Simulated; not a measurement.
# BN: response to strain

BN is deformed so: equal xx and yy strain of -2 %. What stress and forces result, by LAPW, PAW and all-electron datasets made for the crystal?

Method: DFT PBEsol, scalar-relativistic.

### Step 1. Starting point

Symmetry: F-43m, No. 216, cubic system. Conventional cell: a = 3.615 Å, b = 3.615 Å, c = 3.615 Å, α = 90.00°, β = 90.00°, γ = 90.00°. Around B (site symmetry -43m) lie 4 N at 1.57 Å. N (site symmetry -43m) has 4 B at 1.57 Å as nearest neighbours.

Coordinates:

```xyz
2
Lattice="0.0000 1.8075 1.8075 1.8075 0.0000 1.8075 1.8075 1.8075 0.0000" Properties=species:S:1:pos:R:3 pbc="T T T"
B     0.0000    0.0000    0.0000
N     2.7113    2.7113    2.7113
```

Atoms are numbered in the order of the input: B1, N2.

### Step 2. After the deformation

Space group F-43m before, I-4m2 after.

### Step 3. Full-potential LAPW

File input.yaml:

```yaml
crystal:
  lattice:
    - [0.0, 1.77135, 1.8075]
    - [1.77135, 0.0, 1.8075]
    - [1.77135, 1.77135, 0.0]
  atoms:
    - { symbol: B, position: [0.0, 0.0, 0.0] }
    - { symbol: "N", position: [0.75, 0.75, 0.75] }
kpoints:
  mp_grid: { grid: [13, 13, 13] }
  band_path:
    path:
      - [0.0, 0.0, 0.0]
      - [0.5, 0.0, 0.5]
      - [0.75, 0.25, 0.5]
      - [0.5, 0.5, 0.5]
      - [0.0, 0.0, 0.0]
      - [0.5, 0.5, 0.0]
      - [0.62995, 0.62995, 0.2599]
      - [0.37005, 0.37005, 0.7401]
      - [0.0, 0.0, 0.0]
    npoints: 5
scf:
  occupations: { method: fermi_dirac, width: 0.03 }
hamiltonian:
  xc: pbesol
  pseudopotentials: { kind: all_electron, lapw: { basis_error: 0.001 } }
output:
  forces: true
  stress: true
  eigenvalues: true
```

Started as:

```
> dft run input.yaml --threads 1 --pin off --max-ram 3072MiB --backend cpu --events-out ev --progress --plain --runs-dir out
```

The log of the run (excerpt; [...] marks lines left out):

```text
LAPW: plane waves up to 11.006 Å⁻¹, error target 1.0e-3 eV per atom; small_component_spin mean_spin; B in spheres of 0.728 Å, 5 of its electrons in bands, Dirac shells []; N in spheres of 0.816 Å, 7 of its electrons in bands, Dirac shells []
[...]
Pseudopotentials: kind: all_electron
Pseudopotential: B, LAPW, valence charge 5, Koelling and Harmon's equation, gaussian nucleus
Pseudopotential: N, LAPW, valence charge 7, Koelling and Harmon's equation, gaussian nucleus
Functional definition: PBEsol
[...]
Crystal: 2 atoms, lattice volume = 11.343 Å³
Basis set: ecut = 461.48039892237534 eV, 259 PW (Γ), exchange–correlation at level 2
Bands: 10, of which v1, the nominal top of the filled ones, is band 6 counted from 1 (5 counted from 0)
Symmetry: 8 space group operations
Space group: I-4m2 (ITA 119), of the structure as read, at distance tolerance 2.2e-5 Å
k-points: 196 of 2197 (time reversal used)
[...]
SCF iter   1: F=—  HF=-2161.273214 eV  |F-HF|=—  |Δ(HF+E_count)|=         —  Δρ=1.58e-1  dr2=2.20e0  ethr=1.84e-2  ⟨swp⟩=2.0  Hψ=15090  notcnv=0
[...]
the basis was enlarged: its passes take 45.4 KiB over the memory plan, 1 of 1 planned eigensolver slots
[...]
SCF iter   7: F=-2160.238464 eV  HF=-2160.238464 eV  |F-HF|=3.24e-9  |Δ(HF+E_count)|=   9.08e-7  Δρ=1.18e-5  dr2=1.27e-8  ethr=4.14e-8  ⟨swp⟩=2.1  Hψ=5096  notcnv=0
[...]
NSCF: frozen V_eff on 41 k-points
SCF converged after 7 iterations
Free energy (F): -2160.238464 eV
[...]
E sigma→0 (E₀):  -2160.238464 eV
Fermi energy:    14.262377 eV
[...]
--- Forces (eV/Å), atoms counted from 1 ---
  atom   1  B      0.00000000    -0.00000000    -0.00000000
  atom   2  N     -0.00000000     0.00000000     0.00000000
[...]
--- Stress (GPa, compression-positive) ---
       17.757346      -0.000000      -0.000000
       -0.000000      17.757346       0.000000
       -0.000000       0.000000       4.654277
  P = ⅓ Tr σ = 13.3897 GPa (133.897 kbar)
--- Band table (eV; the first three rows and the last of 196) ---
  k-point 0: bands = ["-361.4270", "-159.1825", "-8.6240", "11.9503", "12.1623", "12.1623", "21.0035", "21.0035", "21.1465", "23.0182"]
[...]
```

Wall time 12 s (1 thread of Intel Xeon 6975P-C (Granite Rapids), shared host); peak memory 0.37 GiB.

In short: pressure 13.39 GPa; gap 4.14 eV, indirect from Γ to X.

### Step 4. PAW with frozen cores

File input.yaml:

```yaml
crystal:
  lattice:
    - [0.0, 1.77135, 1.8075]
    - [1.77135, 0.0, 1.8075]
    - [1.77135, 1.77135, 0.0]
  atoms:
    - { symbol: B, position: [0.0, 0.0, 0.0] }
    - { symbol: "N", position: [0.75, 0.75, 0.75] }
kpoints:
  mp_grid: { grid: [13, 13, 13] }
scf:
  occupations: { method: fermi_dirac, width: 0.03 }
hamiltonian:
  xc: pbesol
  pseudopotentials: { kind: paw }
output:
  forces: true
  stress: true
  eigenvalues: true
  efg: { contact_densities: true }
```

Started as:

```
> dft run input.yaml --threads 1 --pin off --max-ram 3072MiB --backend cpu --events-out ev --progress --plain --runs-dir out
```

The log of the run (excerpt; [...] marks lines left out):

```text
[...]
Pseudopotentials: kind: paw
Pseudopotential: B, paw, valence charge 3, recommended cutoff 420 eV (normal)
Pseudopotential: N, paw, valence charge 5, recommended cutoff 420 eV (normal)
Functional definition: PBEsol
[...]
Crystal: 2 atoms, lattice volume = 11.343 Å³
Basis set: ecut = 420 eV, 231 PW (Γ), exchange–correlation on 36×36×36 points (8 copies of the dense FFT grid, shifted against one another)
Bands: 8, of which v1, the nominal top of the filled ones, is band 4 counted from 1 (3 counted from 0)
Symmetry: 8 space group operations
Space group: I-4m2 (ITA 119), of the structure as read, at distance tolerance 2.2e-5 Å
k-points: 196 of 2197 (time reversal used)
[...]
SCF iter   1: F=—  HF=-533.817853 eV  |F-HF|=—  |Δ(HF+E_count)|=         —  Δρ=1.02e-2  dr2=8.64e-3  ethr=1.77e-3  ⟨swp⟩=4.5  Hψ=10026  notcnv=0
[...]
E sigma→0 (E₀):  -533.814975 eV
Fermi energy:    13.970626 eV
[...]
--- Forces (eV/Å), atoms counted from 1 ---
  atom   1  B      0.00000000     0.00000000     0.00000000
  atom   2  N     -0.00000000     0.00000000    -0.00000000
[...]
--- Stress (GPa, compression-positive) ---
       17.713541       0.000000      -0.000000
       -0.000000      17.713541      -0.000000
       -0.000000      -0.000000       4.632522
  P = ⅓ Tr σ = 13.3532 GPa (133.532 kbar)
--- PAW observables at the nuclei: V_zz in 10²¹ V/m², potentials from the cell's mean, atoms counted from 1 ---
  atom   1  B  V_zz =    -0.049944   η = 0.0000   by run symmetry: allowed
            electrostatic potential = -328.472090 V   contact ρ = 481.243982 e/Å³
  atom   2  N  V_zz =    +0.346709   η = 0.0000   by run symmetry: allowed
            electrostatic potential = -518.325257 V   contact ρ = 1400.951885 e/Å³
--- Band table (eV; the first three rows and the last of 196) ---
  k-point 0: bands = ["-8.9228", "11.6570", "11.8694", "11.8694", "20.7141", "20.7141", "20.8565", "22.6928"]
[...]
```

It took 1.8 s on 1 thread of Intel Xeon 6975P-C (Granite Rapids), shared host; peak memory 0.34 GiB.

This run gives: pressure 13.35 GPa; gap on the k mesh 4.22 eV (an odd mesh misses the zone boundary); Vzz B1 -0.05 (η = 0.00), N2 0.35 (η = 0.00) (10²¹ V/m²).

### Step 5. Datasets made for this crystal

input.yaml, as its differences from that of step 4:

```diff
@@ -14,3 +14,3 @@
   xc: pbesol
-  pseudopotentials: { kind: paw }
+  pseudopotentials: { kind: all_electron, datasets: crystal }
 output:
```

Started as:

```
> dft run input.yaml --threads 1 --pin off --max-ram 3072MiB --backend cpu --events-out ev --progress --plain --runs-dir out
```

The log of the run (excerpt; [...] marks lines left out):

```text
[...]
Pseudopotentials: kind: all_electron
Pseudopotential: B, paw, valence charge 5, recommended cutoff 540 eV (normal), Koelling and Harmon's equation, gaussian nucleus
Pseudopotential: N, paw, valence charge 5, recommended cutoff 540 eV (normal), Koelling and Harmon's equation, gaussian nucleus
Functional definition: PBEsol
[...]
Crystal: 2 atoms, lattice volume = 11.343 Å³
Basis set: ecut = 540 eV, 331 PW (Γ), exchange–correlation on 48×48×48 points (8 copies of the dense FFT grid, shifted against one another)
Bands: 8, of which v1, the nominal top of the filled ones, is band 4 counted from 1 (3 counted from 0)
Symmetry: 8 space group operations
Space group: I-4m2 (ITA 119), of the structure as read, at distance tolerance 2.2e-5 Å
k-points: 196 of 2197 (time reversal used)
[...]
--- Forces (eV/Å), atoms counted from 1 ---
  atom   1  B      0.00000000    -0.00000000     0.00000000
  atom   2  N     -0.00000000    -0.00000000    -0.00000000
[...]
--- Stress (GPa, compression-positive) ---
       17.759075      -0.000000      -0.000000
       -0.000000      17.759075      -0.000000
       -0.000000      -0.000000       4.655041
  P = ⅓ Tr σ = 13.3911 GPa (133.911 kbar)
  It holds what live shells' own plane waves past their cutoff add
--- PAW observables at the nuclei: V_zz in 10²¹ V/m², potentials from the cell's mean, atoms counted from 1 ---
  atom   1  B  V_zz =    -0.052550   η = 0.0000   by run symmetry: allowed
            electrostatic potential = -327.722339 V   contact ρ = 481.256260 e/Å³
  atom   2  N  V_zz =    +0.334434   η = 0.0000   by run symmetry: allowed
            electrostatic potential = -517.503892 V   contact ρ = 1401.197860 e/Å³
--- Band table (eV; the first three rows and the last of 196) ---
  k-point 0: bands = ["-8.6239", "11.9502", "12.1623", "12.1623", "21.0035", "21.0035"]
[...]
```

Run time: 6.4 s. Hardware: 1 thread of Intel Xeon 6975P-C (Granite Rapids), shared host; peak memory 0.49 GiB.

Read from it: pressure 13.39 GPa; gap on the k mesh 4.22 eV (an odd mesh misses the zone boundary); Vzz B1 -0.05 (η = 0.00), N2 0.33 (η = 0.00) (10²¹ V/m²).

### Step 6. Stress and forces compared

Stress (GPa, compression positive):

| method | xx | yy | zz | yz | xz | xy |
| --- | --- | --- | --- | --- | --- | --- |
| LAPW | 17.76 | 17.76 | 4.65 | 0.00 | 0.00 | 0.00 |
| PAW | 17.71 | 17.71 | 4.63 | 0.00 | 0.00 | 0.00 |
| crystal datasets | 17.76 | 17.76 | 4.66 | 0.00 | 0.00 | 0.00 |

| method | pressure (GPa) | gap on the k mesh (eV) | Vzz B1 (10²¹ V/m²) | Vzz N2 (10²¹ V/m²) | SCF cycles, all passes |
| --- | --- | --- | --- | --- | --- |
| LAPW | 13.39 | 4.22 | – | – | 7 |
| PAW | 13.35 | 4.22 | -0.05 | 0.35 | 6 |
| crystal datasets | 13.39 | 4.22 | -0.05 | 0.33 | 7 |

### Step 7. Results

| quantity | value |
| --- | --- |
| pressure | LAPW 13.39, PAW 13.35, crystal datasets 13.39 GPa |
| largest shear or deviatoric stress (LAPW) | 8.74 GPa |

The largest part of the stress beyond the pressure is 8.74 GPa in size, in the zz component; the atoms are carried along and not relaxed. No run of the undeformed cell stands beside it, so the pressure holds what the given cell had before the change. PAW: stress within 0.04 GPa of LAPW. Crystal datasets: stress within 0.01 GPa of LAPW.
